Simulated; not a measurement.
# Tb3SiTe: one candidate of a structure search, part 2 of 3

Aim: relax a trial structure of Tb3SiTe and see where it ends.

DFT PBE, scalar-relativistic, plane waves, PAW; 4f electrons in the core of a trivalent norm-conserving potential. The steps go on from the part before.

## (3) Rough relaxation on the coarse mesh

input.yaml reads:

```yaml
crystal:
  lattice:
    - [5.05458782, 0.0, 0.0]
    - [0.0, 5.05458782, 0.0]
    - [0.0, 0.0, 5.05458782]
  atoms:
    - { symbol: Tb, position: [0.5, 0.0, 0.5] }
    - { symbol: Tb, position: [0.5, 0.5, 0.0] }
    - { symbol: Tb, position: [0.0, 0.5, 0.5] }
    - { symbol: Si, position: [0.5, 0.5, 0.5] }
    - { symbol: Te, position: [0.0, 0.0, 0.0] }
basis:
  ecutwfc: 690
kpoints:
  mp_grid: { grid: [4, 4, 4] }
hamiltonian:
  xc: pbe
  pseudopotentials:
    kind: paw
    paw: { Tb: "pseudopotentials/pbe/nc/lanthanide_3plus/Tb.nc.paw" }
scf:
  occupations: { method: gaussian, width: 0.1 }
  lower_state_search: "off"
output:
  forces: true
  stress: true
  eigenvalues: true
relax:
  adjacent_minimum: "off"
  f_tol: 0.04
  max_steps: 70
  cell: { stress_tol: 0.4 }
```

On the command line:

```
> dft run input.yaml --threads 1 --pin off --max-ram 2560MiB --backend cpu --events-out ev --progress --plain --runs-dir out
```

The log of the run:

```text
Warning: RAYON_NUM_THREADS=1 ignored (pool sized by the plan → 1); use --threads N
Tb: read from a norm-conserving record beside PAW files; such a site has no one-centre terms, and under a hybrid no exact exchange with its core (scaled_semilocal), whatever hamiltonian.pseudopotentials.frozen_core_exchange says
Engine: dft, aarch64-unknown-linux-gnu
Pseudopotentials: kind: paw
Pseudopotential: Tb, nc, valence charge 11, recommended cutoff 680.284656 eV (normal), <dir>
Pseudopotential: Si, paw, valence charge 4, recommended cutoff 420 eV (normal), Si.paw
Pseudopotential: Te, paw, valence charge 16, recommended cutoff 420 eV (normal), Te.paw
Functional definition: PBE
  parameter kappa = 0.804
  parameter beta = 0.06672455060314922
  exchange = pbe_x(kappa = kappa, mu = beta*pi^2/3)
  correlation = pbe_c(beta = beta)
Crystal: 5 atoms, lattice volume = 129.139 Å³
Basis set: ecut = 690 eV, 5377 PW (Γ), exchange–correlation on 90×90×90 points (8 copies of the dense FFT grid, shifted against one another)
Bands: 32, of which v1, the nominal top of the filled ones, is band 27 counted from 1 (26 counted from 0)
Symmetry: 48 space group operations
Space group: Pm-3m (ITA 221), of the structure as read, at distance tolerance 5.1e-5 Å
k-points: 10 of 64
Non-local potential: Tb, projectors of the file, l = 0: 2, l = 1: 2, l = 2: 2, l = 3: 1
Non-local potential: Si, projectors of the file, l = 0: 2, l = 1: 2, l = 2: 2
Non-local potential: Te, projectors of the file, l = 0: 2, l = 1: 2, l = 2: 2, l = 3: 2
PAW form: soft (Blöchl's): semilocal exchange-correlation on the pseudo side does not see the compensation charge
PAW one-centre angular grid: Si, 110 points (default); XC on 64 Gauss nodes
PAW one-centre angular grid: Te, 590 points (default); XC on 64 Gauss nodes
Initial density: superposition of atomic densities (chi_scale 0.1, normalization cell, long waves kept (reshape's long-wave potential 0.01 eV rms))
Initial wavefunctions: pseudopotential atomic-orbital guess
Functional: x = pbe(κ = 0.804, μ = 0.2195149727645171), c = pbe(β = 0.06672455060314922)
SCF iter   1: F=—  HF=-11102.713239 eV  |F-HF|=—  |Δ(HF+E_count)|=         —  Δρ=5.47e-2  dr2=1.68e1  ethr=3.10e-3  ⟨swp⟩=7.3  Hψ=1434  notcnv=0
preconditioner: auto → Resta (q_TF=auto, 2.352 Å⁻¹)  ε∞=7.5  [insulator: Δε(μ)=0.130 eV  Ē_g=5.574 eV  σ=0.100 eV  W_gap=0.62  n_scr=26 (ndim 8)  ℏωp=14.2 eV  f_vac=0.000  D(μ)=3.39/eV (n_scr^D=26)  ε∞_Penn≈7.5]
SCF iter   2: F=—  HF=-11099.030194 eV  |F-HF|=—  |Δ(HF+E_count)|=    3.68e0  Δρ=2.50e-2  dr2=3.37e0  ethr=3.10e-3  ⟨swp⟩=4.1  Hψ=742  notcnv=0  defer=8
preconditioner: auto → Kerker (q_TF=auto, 2.352 Å⁻¹)  [metal: Δε(μ)=0.054 eV  Ē_g=5.380 eV  σ=0.100 eV  W_gap=0.29  n_scr=26 (ndim 8)  ℏωp=14.2 eV  f_vac=0.000  D(μ)=4.05/eV (n_scr^D=26)]
SCF iter   3: F=—  HF=-11098.198664 eV  |F-HF|=—  |Δ(HF+E_count)|=   8.32e-1  Δρ=6.29e-3  dr2=5.85e-2  ethr=3.10e-3  ⟨swp⟩=3.5  Hψ=623  notcnv=0  defer=3
SCF iter   4: F=—  HF=-11098.188477 eV  |F-HF|=—  |Δ(HF+E_count)|=   1.02e-2  Δρ=1.82e-3  dr2=7.97e-3  ethr=1.10e-4  ⟨swp⟩=2.8  Hψ=552  notcnv=0  defer=3
SCF iter   5: F=—  HF=-11098.187055 eV  |F-HF|=—  |Δ(HF+E_count)|=   1.42e-3  Δρ=4.29e-4  dr2=3.64e-4  ethr=1.50e-5  ⟨swp⟩=2.9  Hψ=576  notcnv=0  defer=3
SCF iter   6: F=—  HF=-11098.187038 eV  |F-HF|=—  |Δ(HF+E_count)|=   1.69e-5  Δρ=1.24e-4  dr2=3.25e-5  ethr=6.87e-7  ⟨swp⟩=2.9  Hψ=537  notcnv=0  defer=3
SCF iter   7: F=—  HF=-11098.186990 eV  |F-HF|=—  |Δ(HF+E_count)|=   4.83e-5  Δρ=3.26e-5  dr2=3.28e-6  ethr=6.12e-8  ⟨swp⟩=2.4  Hψ=559  notcnv=0  defer=3
SCF iter   8: F=-11098.186990 eV  HF=-11098.186990 eV  |F-HF|=1.51e-9  |Δ(HF+E_count)|=   2.21e-7  Δρ=6.92e-6  dr2=8.59e-8  ethr=1.89e-10  ⟨swp⟩=8.9  Hψ=1938  notcnv=0
SCF 1 converged in 8 iterations: F = -11098.186990 eV  dr2 = 8.59e-8
relax step   1: F+E_penalty+E_count = -11098.18698997 eV  Δ(F+E_penalty+E_count) = +0.000e0 eV  max|allowed force component| = 1.349e-28 eV/Å  Δτ_max = 0.0000 Å  P = +11.358 GPa  Ω = 129.139 Å³  (8 SCF iters, dr2 threshold 1.00e-7 eV, accepted)
Crystal: 5 atoms, lattice volume = 148.961 Å³
Basis set: ecut = 690 eV, 6043 PW (Γ), exchange–correlation on 90×90×90 points (8 copies of the dense FFT grid, shifted against one another)
Initial density: handed on by an earlier stage of this run
Initial wavefunctions: those handed on with the density
iter 1 solved again at ethr=2.30e-3 eV; its pass at ethr=3.10e-3 eV (dr2=1.22e0 eV) is discarded
SCF iter   1: F=—  HF=-11099.217731 eV  |F-HF|=—  |Δ(HF+E_count)|=         —  Δρ=1.22e-2  dr2=1.22e0  ethr=2.30e-3  ⟨swp⟩=1.8  Hψ=2043  notcnv=0
preconditioner: auto → Kerker (q_TF=auto, 2.297 Å⁻¹)  [metal: Δε(μ)=0.063 eV  Ē_g=4.987 eV  σ=0.100 eV  W_gap=0.34  n_scr=26 (ndim 8)  ℏωp=13.3 eV  f_vac=0.000  D(μ)=8.05/eV (n_scr^D=80)]
SCF iter   2: F=—  HF=-11099.023903 eV  |F-HF|=—  |Δ(HF+E_count)|=   1.94e-1  Δρ=6.98e-3  dr2=4.31e-1  ethr=2.30e-3  ⟨swp⟩=1.4  Hψ=346  notcnv=0
SCF iter   3: F=—  HF=-11098.922141 eV  |F-HF|=—  |Δ(HF+E_count)|=   1.02e-1  Δρ=2.13e-3  dr2=1.38e-2  ethr=8.13e-4  ⟨swp⟩=3.0  Hψ=531  notcnv=0  defer=1
SCF iter   4: F=—  HF=-11098.919688 eV  |F-HF|=—  |Δ(HF+E_count)|=   2.45e-3  Δρ=8.07e-4  dr2=1.92e-3  ethr=2.61e-5  ⟨swp⟩=2.8  Hψ=438  notcnv=0  defer=1
SCF iter   5: F=—  HF=-11098.919327 eV  |F-HF|=—  |Δ(HF+E_count)|=   3.61e-4  Δρ=1.88e-4  dr2=8.91e-5  ethr=3.63e-6  ⟨swp⟩=2.4  Hψ=550  notcnv=0  defer=1
SCF iter   6: F=—  HF=-11098.919289 eV  |F-HF|=—  |Δ(HF+E_count)|=   3.86e-5  Δρ=6.11e-5  dr2=1.03e-5  ethr=1.68e-7  ⟨swp⟩=2.9  Hψ=423  notcnv=0  defer=2
SCF iter   7: F=—  HF=-11098.919288 eV  |F-HF|=—  |Δ(HF+E_count)|=   8.43e-7  Δρ=1.99e-5  dr2=1.00e-6  ethr=1.94e-8  ⟨swp⟩=2.8  Hψ=569  notcnv=0  defer=2
SCF iter   8: F=-11098.919288 eV  HF=-11098.919288 eV  |F-HF|=4.64e-9  |Δ(HF+E_count)|=   9.56e-8  Δρ=4.89e-6  dr2=5.19e-8  ethr=9.43e-10  ⟨swp⟩=9.4  Hψ=1532  notcnv=0
SCF 2 converged in 8 iterations: F = -11098.919288 eV  dr2 = 5.19e-8
relax step   2: F+E_penalty+E_count = -11098.91928795 eV  Δ(F+E_penalty+E_count) = -7.323e-1 eV  max|allowed force component| = 4.799e-29 eV/Å  Δτ_max = 0.0000 Å  P = +1.617 GPa  Ω = 148.961 Å³  energy of the carried Pulay correction = -8.097e-4 eV  (8 SCF iters, dr2 threshold 5.00e-7 eV, accepted)
Crystal: 5 atoms, lattice volume = 152.852 Å³
Basis set: ecut = 690 eV, 6355 PW (Γ), exchange–correlation on 90×90×90 points (8 copies of the dense FFT grid, shifted against one another)
iter 1 solved again at ethr=6.22e-5 eV; its pass at ethr=3.10e-3 eV (dr2=3.30e-2 eV) is discarded
SCF iter   1: F=—  HF=-11098.950813 eV  |F-HF|=—  |Δ(HF+E_count)|=         —  Δρ=1.97e-3  dr2=3.30e-2  ethr=6.22e-5  ⟨swp⟩=2.0  Hψ=1808  notcnv=0
preconditioner: auto → Kerker (q_TF=auto, 2.287 Å⁻¹)  [metal: Δε(μ)=0.015 eV  Ē_g=4.890 eV  σ=0.100 eV  W_gap=0.08  n_scr=26 (ndim 8)  ℏωp=13.1 eV  f_vac=0.000  D(μ)=4.88/eV (n_scr^D=32)]
SCF iter   2: F=—  HF=-11098.945640 eV  |F-HF|=—  |Δ(HF+E_count)|=   5.17e-3  Δρ=1.10e-3  dr2=1.10e-2  ethr=6.22e-5  ⟨swp⟩=1.2  Hψ=323  notcnv=0
SCF iter   3: F=—  HF=-11098.943173 eV  |F-HF|=—  |Δ(HF+E_count)|=   2.47e-3  Δρ=3.21e-4  dr2=3.44e-4  ethr=2.08e-5  ⟨swp⟩=2.0  Hψ=403  notcnv=0
SCF iter   4: F=—  HF=-11098.943071 eV  |F-HF|=—  |Δ(HF+E_count)|=   1.01e-4  Δρ=1.05e-4  dr2=3.41e-5  ethr=6.49e-7  ⟨swp⟩=2.1  Hψ=412  notcnv=0
SCF iter   5: F=—  HF=-11098.943066 eV  |F-HF|=—  |Δ(HF+E_count)|=   4.90e-6  Δρ=2.28e-5  dr2=1.38e-6  ethr=6.43e-8  ⟨swp⟩=2.5  Hψ=563  notcnv=0
SCF iter   6: F=-11098.943066 eV  HF=-11098.943066 eV  |F-HF|=2.17e-8  |Δ(HF+E_count)|=   1.28e-7  Δρ=8.36e-6  dr2=1.30e-7  ethr=9.43e-10  ⟨swp⟩=9.2  Hψ=1562  notcnv=0
SCF 3 converged in 6 iterations: F = -11098.943066 eV  dr2 = 1.30e-7
relax step   3: F+E_penalty+E_count = -11098.94306638 eV  Δ(F+E_penalty+E_count) = -2.378e-2 eV  max|allowed force component| = 2.240e-29 eV/Å  Δτ_max = 0.0000 Å  P = +0.377 GPa  Ω = 152.852 Å³  energy of the carried Pulay correction = -9.553e-4 eV  (6 SCF iters, dr2 threshold 5.00e-7 eV, accepted)
Basis set: ecut = 690 eV, 6355 PW (Γ), exchange–correlation on 96×96×96 points (8 copies of the dense FFT grid, shifted against one another)
Initial wavefunctions: pseudopotential atomic-orbital guess (no wavefunctions were taken with the density)
iter 1 solved again at ethr=8.10e-8 eV; its pass at ethr=3.10e-3 eV (dr2=4.29e-5 eV) is discarded
SCF iter   1: F=—  HF=-11098.950024 eV  |F-HF|=—  |Δ(HF+E_count)|=         —  Δρ=2.61e-4  dr2=7.51e-6  ethr=8.10e-8  ⟨swp⟩=5.5  Hψ=2644  notcnv=0
preconditioner: auto → Kerker (q_TF=auto, 2.287 Å⁻¹)  [metal: Δε(μ)=0.031 eV  Ē_g=4.877 eV  σ=0.100 eV  W_gap=0.17  n_scr=26 (ndim 8)  ℏωp=13.1 eV  f_vac=0.000  D(μ)=4.44/eV (n_scr^D=26)]
SCF iter   2: F=—  HF=-11098.950078 eV  |F-HF|=—  |Δ(HF+E_count)|=   5.42e-5  Δρ=1.35e-4  dr2=2.00e-6  ethr=1.42e-8  ⟨swp⟩=2.3  Hψ=455  notcnv=0
SCF iter   3: F=—  HF=-11098.950047 eV  |F-HF|=—  |Δ(HF+E_count)|=   3.08e-5  Δρ=3.51e-6  dr2=1.17e-8  ethr=3.78e-9  ⟨swp⟩=2.1  Hψ=556  notcnv=0
SCF iter   4: F=-11098.950047 eV  HF=-11098.950047 eV  |F-HF|=8.37e-11  |Δ(HF+E_count)|=   4.25e-9  Δρ=7.43e-7  dr2=1.31e-9  ethr=6.04e-12  ⟨swp⟩=9.6  Hψ=1516  notcnv=0
SCF 4 converged in 4 iterations: F = -11098.950047 eV  dr2 = 1.31e-9
relax step   4: F+E_penalty+E_count = -11098.95004723 eV  Δ(F+E_penalty+E_count) = -6.981e-3 eV  max|allowed force component| = 2.488e-29 eV/Å  Δτ_max = 0.0000 Å  P = +0.489 GPa  Ω = 152.852 Å³  stress off target by 4.89e-1 GPa  SCF on the basis re-selected at this cell (its energy is not comparable with the rows above)  (4 SCF iters)
basis re-selected at this cell: Δ(F+E_penalty+E_count) = -6.981e-3 eV, ΔP = +0.111 GPa vs the last step (what re-selecting the basis moved, of the pressure what is left beyond the Pulay correction that the steps carried, after the strain that the cell walked since its last selection, with what the two solves' SCF thresholds leave and, on support functions, any second-order correction that the steps lacked; it is no measure of the basis error at this ecutwfc). The dense FFT grid was sized anew with the basis: this SCF ran on 48×48×48 points, the steps before it on 45×45×45, so part of this shift can come from that change (see relax.cell in the input reference). This SCF's stress stands 4.89e-1 GPa from its target on what of the cell is left free (relax.cell.stress_tol is 4.00e-1 GPa) and its largest allowed force component is 2.49e-29 eV/Å (relax.f_tol is 4.00e-2 eV/Å): not within both, so this SCF does not close the relaxation
Crystal: 5 atoms, lattice volume = 154.440 Å³
Basis set: ecut = 690 eV, 6403 PW (Γ), exchange–correlation on 96×96×96 points (8 copies of the dense FFT grid, shifted against one another)
iter 1 solved again at ethr=9.80e-6 eV; its pass at ethr=3.10e-3 eV (dr2=5.19e-3 eV) is discarded
SCF iter   1: F=—  HF=-11098.953883 eV  |F-HF|=—  |Δ(HF+E_count)|=         —  Δρ=7.87e-4  dr2=5.30e-3  ethr=9.80e-6  ⟨swp⟩=2.0  Hψ=1722  notcnv=0
preconditioner: auto → Kerker (q_TF=auto, 2.283 Å⁻¹)  [metal: Δε(μ)=0.161 eV  Ē_g=4.824 eV  σ=0.100 eV  W_gap=0.49  n_scr=26 (ndim 8)  ℏωp=13.0 eV  f_vac=0.000  D(μ)=4.85/eV (n_scr^D=32)]
SCF iter   2: F=—  HF=-11098.953034 eV  |F-HF|=—  |Δ(HF+E_count)|=   8.48e-4  Δρ=4.51e-4  dr2=1.88e-3  ethr=9.80e-6  ⟨swp⟩=2.0  Hψ=339  notcnv=0
SCF iter   3: F=—  HF=-11098.952612 eV  |F-HF|=—  |Δ(HF+E_count)|=   4.22e-4  Δρ=1.34e-4  dr2=5.19e-5  ethr=3.55e-6  ⟨swp⟩=2.0  Hψ=399  notcnv=0
SCF iter   4: F=—  HF=-11098.952559 eV  |F-HF|=—  |Δ(HF+E_count)|=   5.30e-5  Δρ=4.33e-5  dr2=6.67e-6  ethr=9.79e-8  ⟨swp⟩=2.4  Hψ=415  notcnv=0
SCF iter   5: F=-11098.952558 eV  HF=-11098.952558 eV  |F-HF|=5.77e-8  |Δ(HF+E_count)|=   1.00e-6  Δρ=9.48e-6  dr2=2.47e-7  ethr=9.43e-10  ⟨swp⟩=6.6  Hψ=1870  notcnv=0
SCF 5 converged in 5 iterations: F = -11098.952558 eV  dr2 = 2.47e-7
relax step   5: F+E_penalty+E_count = -11098.95255832 eV  Δ(F+E_penalty+E_count) = -2.511e-3 eV  max|allowed force component| = 1.288e-29 eV/Å  Δτ_max = 0.0000 Å  P = +0.033 GPa  Ω = 154.440 Å³  energy of the carried Pulay correction = -5.938e-5 eV  (5 SCF iters, dr2 threshold 5.00e-7 eV, accepted)
iter 1 solved again at ethr=5.54e-8 eV; its pass at ethr=3.10e-3 eV (dr2=2.94e-5 eV) is discarded
SCF iter   1: F=—  HF=-11098.952663 eV  |F-HF|=—  |Δ(HF+E_count)|=         —  Δρ=2.21e-5  dr2=2.59e-7  ethr=5.54e-8  ⟨swp⟩=5.5  Hψ=2687  notcnv=0
preconditioner: auto → Kerker (q_TF=auto, 2.283 Å⁻¹)  [metal: Δε(μ)=0.025 eV  Ē_g=4.852 eV  σ=0.100 eV  W_gap=0.14  n_scr=26 (ndim 8)  ℏωp=13.0 eV  f_vac=0.000  D(μ)=4.67/eV (n_scr^D=26)]
SCF iter   2: F=—  HF=-11098.952613 eV  |F-HF|=—  |Δ(HF+E_count)|=   4.99e-5  Δρ=1.21e-5  dr2=1.35e-7  ethr=4.89e-10  ⟨swp⟩=3.0  Hψ=501  notcnv=0
SCF iter   3: F=—  HF=-11098.952615 eV  |F-HF|=—  |Δ(HF+E_count)|=   1.93e-6  Δρ=2.33e-6  dr2=1.68e-8  ethr=2.55e-10  ⟨swp⟩=2.2  Hψ=375  notcnv=0
SCF iter   4: F=-11098.952615 eV  HF=-11098.952615 eV  |F-HF|=1.41e-8  |Δ(HF+E_count)|=   4.74e-9  Δρ=1.02e-6  dr2=5.47e-10  ethr=6.04e-12  ⟨swp⟩=6.5  Hψ=1501  notcnv=0
SCF 6 converged in 4 iterations: F = -11098.952615 eV  dr2 = 5.47e-10
relax step   6: F+E_penalty+E_count = -11098.95261527 eV  Δ(F+E_penalty+E_count) = -5.696e-5 eV  max|allowed force component| = 9.742e-30 eV/Å  Δτ_max = 0.0000 Å  P = +0.033 GPa  Ω = 154.440 Å³  stress off target by 3.30e-2 GPa  SCF on the basis re-selected at this cell (its energy is not comparable with the rows above)  (4 SCF iters)
basis re-selected at this cell: Δ(F+E_penalty+E_count) = -5.696e-5 eV, ΔP = -0.000 GPa vs the last step (what re-selecting the basis moved, of the pressure what is left beyond the Pulay correction that the steps carried, after the strain that the cell walked since its last selection, with what the two solves' SCF thresholds leave and, on support functions, any second-order correction that the steps lacked; it is no measure of the basis error at this ecutwfc). This SCF's stress stands 3.30e-2 GPa from its target on what of the cell is left free (relax.cell.stress_tol is 4.00e-1 GPa) and its largest allowed force component is 9.74e-30 eV/Å (relax.f_tol is 4.00e-2 eV/Å): within both
SCF converged after 4 iterations
Free energy (F): -11098.952615 eV
Harris-Foulkes:  -11098.952615 eV  (|F-HF|=1.41e-8)
Internal energy: -11098.929266 eV  (E = F + TS)
E sigma→0 (E₀):  -11098.940941 eV
Entropy (-TS):   -0.023349 eV (-4.670 meV/atom)
Fermi energy:    9.663752 eV
--- Per-component energies (eV) ---
  E_band       = -637.165284
  E_kinetic    = 1063.051659
  E_local      = -3126.136950  (includes V_loc(G=0)·N_el)
  E_nonlocal   = -188.325258
  E_hartree    = 1370.028695
  E_xc         = -1059.624400
  E_vxc        = -742.966050  (∫ρ·V_xc dr)
  E_paw        = -5175.413637  (= ΣΔE_a)
  E_vpaw       = -382.846470  (= ΣTr[D̂ρ^β])
  E_aug_tail   = 0.000046  (compensation charges beyond the density's cutoff)
  E_ewald      = -3982.509423
  E_smearing   = -0.023349  (= −TS)
  E_closure    = -0.000000  (closes the sum)
  Σ components = -11098.952615   (vs F -11098.952615, Δ=0.00e0)
--- Forces (eV/Å), atoms counted from 1 ---
  atom   1  Tb     0.00000000     0.00000000    -0.00000000
  atom   2  Tb     0.00000000    -0.00000000    -0.00000000
  atom   3  Tb     0.00000000     0.00000000    -0.00000000
  atom   4  Si     0.00000000     0.00000000    -0.00000000
  atom   5  Te     0.00000000     0.00000000    -0.00000000
  max |Σ_I F_I| component: 6.84e-30 eV/Å
--- Stress (GPa, compression-positive) ---
        0.033043       0.000000       0.000000
        0.000000       0.033043       0.000000
        0.000000       0.000000       0.033043
  P = ⅓ Tr σ = 0.0330 GPa (0.330 kbar)
--- Band table (eV; the first three rows and the last of 10) ---
  k-point 0: bands = ["-36.8155", "-36.7865", "-36.7865", "-27.9982", "-27.9982", "-27.9982", "-27.9965", "-27.9965", "-13.6995", "-13.6995", "-13.6995", "-13.5622", "-13.5622", "-13.5622", "-13.3794", "-13.3794", "-13.3794", "-2.0283", "0.9889", "6.6870", "6.6870", "6.6870", "8.3410", "8.4021", "8.4021", "8.5576", "8.5576", "8.5576", "9.5785", "9.5785", "9.5785", "11.6844"]
  k-point 1: bands = ["-36.8118", "-36.7901", "-36.7865", "-27.9982", "-27.9982", "-27.9982", "-27.9965", "-27.9964", "-13.6770", "-13.6770", "-13.6676", "-13.5698", "-13.5698", "-13.5641", "-13.4259", "-13.3951", "-13.3951", "-1.9628", "1.2658", "5.8098", "6.5513", "6.5513", "7.6130", "8.3576", "8.3576", "8.7039", "8.8410", "9.0495", "9.8377", "10.0979", "10.0979", "11.2772"]
  k-point 2: bands = ["-36.8058", "-36.7960", "-36.7865", "-27.9982", "-27.9982", "-27.9982", "-27.9965", "-27.9964", "-13.6453", "-13.6453", "-13.6151", "-13.5857", "-13.5857", "-13.5660", "-13.4930", "-13.4118", "-13.4118", "-1.8953", "1.5956", "5.3708", "6.4313", "6.4313", "6.5325", "8.2320", "8.2320", "8.8901", "9.5764", "9.6445", "10.4399", "10.5517", "10.5517", "10.8658"]
  k-point 9: bands = ["-36.7959", "-36.7959", "-36.7959", "-27.9982", "-27.9982", "-27.9982", "-27.9964", "-27.9964", "-13.7998", "-13.7026", "-13.7026", "-13.7026", "-13.4731", "-13.4731", "-13.4731", "-13.3289", "-13.3289", "-1.8620", "3.3383", "5.6863", "5.6863", "5.6863", "6.1814", "6.1814", "6.1814", "10.1392", "10.1392", "10.1392", "10.2660", "10.7215", "10.7215", "10.7215"]
--- Relaxed structure (4 steps of the walk, 4 accepted, 2 SCFs on fresh bases) ---
  F+E_penalty+E_count = -11098.95261527 eV   max|allowed force component| = 9.742e-30 eV/Å   (the final SCF, on the basis selected at the relaxed cell)
  cell:  # Å, volume = 154.4400 Å³
    - [5.365208797587033, -5.777789833161705e-34, 1.2839532962581571e-33]
    - [-8.34569642567802e-34, 5.365208797587033, 1.283953296258157e-34]
    - [8.9876730738071e-34, 1.283953296258157e-34, 5.365208797587033]
  atoms:
    - { symbol: Tb, position: [0.5, 1.4733009660703542e-34, 0.5] }
    - { symbol: Tb, position: [0.5, 0.5, -1.3716940028939681e-34] }
    - { symbol: Tb, position: [3.8102611191495502e-34, 0.5, 0.5] }
    - { symbol: Si, position: [0.5, 0.5, 0.5] }
    - { symbol: Te, position: [-9.144626685958477e-34, 4.013475045503889e-34, -6.096417790639345e-35] }
```

Wall time 31 s (1 thread of Arm Neoverse V2, shared host); peak memory 0.48 GiB.

The steps of the relaxation:

```csv
step,energy from step 1 (eV/cell),largest force component (eV/Å),pressure (GPa),volume (Å³)
1,0.0000,0.0000,11.36,129.14
2,-0.7323,0.0000,1.62,148.96
3,-0.7561,0.0000,0.38,152.85
4,-0.7631,0.0000,0.49,152.85
5,-0.7656,0.0000,0.03,154.44
6,-0.7656,0.0000,0.03,154.44
```

Step 1 is the start. Steps 4, 6 each repeat the geometry before them on a plane-wave basis chosen anew, so the energy can jump there without any move.

|  | before | after | change |
| --- | --- | --- | --- |
| a (Å) | 5.055 | 5.365 | +6.1 % |
| b (Å) | 5.055 | 5.365 | +6.1 % |
| c (Å) | 5.055 | 5.365 | +6.1 % |
| volume (Å³/atom) | 25.83 | 30.89 | +19.6 % |
| shortest distance (Å) | 2.527 | 2.683 | +6.1 % |
| space group (0.01 Å) | Pm-3m | Pm-3m | same |

Forces and stress were held to the start's 48 operations: a distortion of lower symmetry was not tested.

(Part 2 of 3 ends here.)
